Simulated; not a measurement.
The system is ZrB.

```
Zr B
1.0
     0.00000    2.32500    2.32500
     2.32500    0.00000    2.32500
     2.32500    2.32500    0.00000
Zr B
1 1
Direct
  0.00000 0.00000 0.00000
  0.50000 0.50000 0.50000
```

Program: an electronic-structure code. Alike in all runs: potentials or basis built-in PAW; cell as given; cutoff (eV) 420.

Problem. Order these runs on this cell by their pressure, lowest first.
A. level PBE; spin off; k mesh 10 × 10 × 10; smearing gaussian 0.011 eV
B. level LDA; spin SOC, no magnetisation; k mesh 7 × 7 × 7; smearing fermi-dirac 0.05 eV; points for each segment of the path 14
C. level PBEsol; spin off; k mesh 8 × 8 × 8; smearing fermi-dirac 0.05 eV
D. level PBEsol+U; spin off; U Zr d U = 2 eV; k mesh 10 × 10 × 10; smearing fermi-dirac 0.05 eV; points for each segment of the path 14; hubbard projectors ortho-atomic (the default); double counting fll (the default)
E. level revPBE; spin off; k mesh 10 × 10 × 10; smearing fermi-dirac 0.05 eV; points for each segment of the path 14

Solution. B (25.0 GPa), C (29.6 GPa), D (32.3 GPa), A (34.5 GPa), E (37.0 GPa).

Caveats: the pressure on the cell as given is tens of GPa (some runs); the PAW data sets come from PBE, with cores solved anew for the run's functional, which leaves a small shift of forces and pressure (some runs); the potentials were made for another functional, which shifts forces and pressure (some runs); the density of states is complete only up to the lowest level of the last band computed (some runs); so large a pressure means that the cell lies far from this level's equilibrium, or that cutoff or potentials fall short (some runs); U without spin polarisation on a metal has little footing (some runs); the U is typed as a test and isn't derived for this compound (some runs).

Not every run made on this cell is shown here.

Time and hardware: 5 timed runs behind this (inputs of 2 atoms) took 0.82 to 4.6 s of wall time each (median 1.1 s), on 2 threads of various AMD EPYC, Arm Neoverse and Intel Xeon processors. Of these: PBE single point, 0.95 s; revPBE band structure, 1.1 s; PBEsol+U band structure, 1.9 s; LDA band structure with spin-orbit coupling, 4.6 s. The times give a sense of scale, and aren't a controlled comparison. The hosts were shared, so the times are rough. The program was a development build.
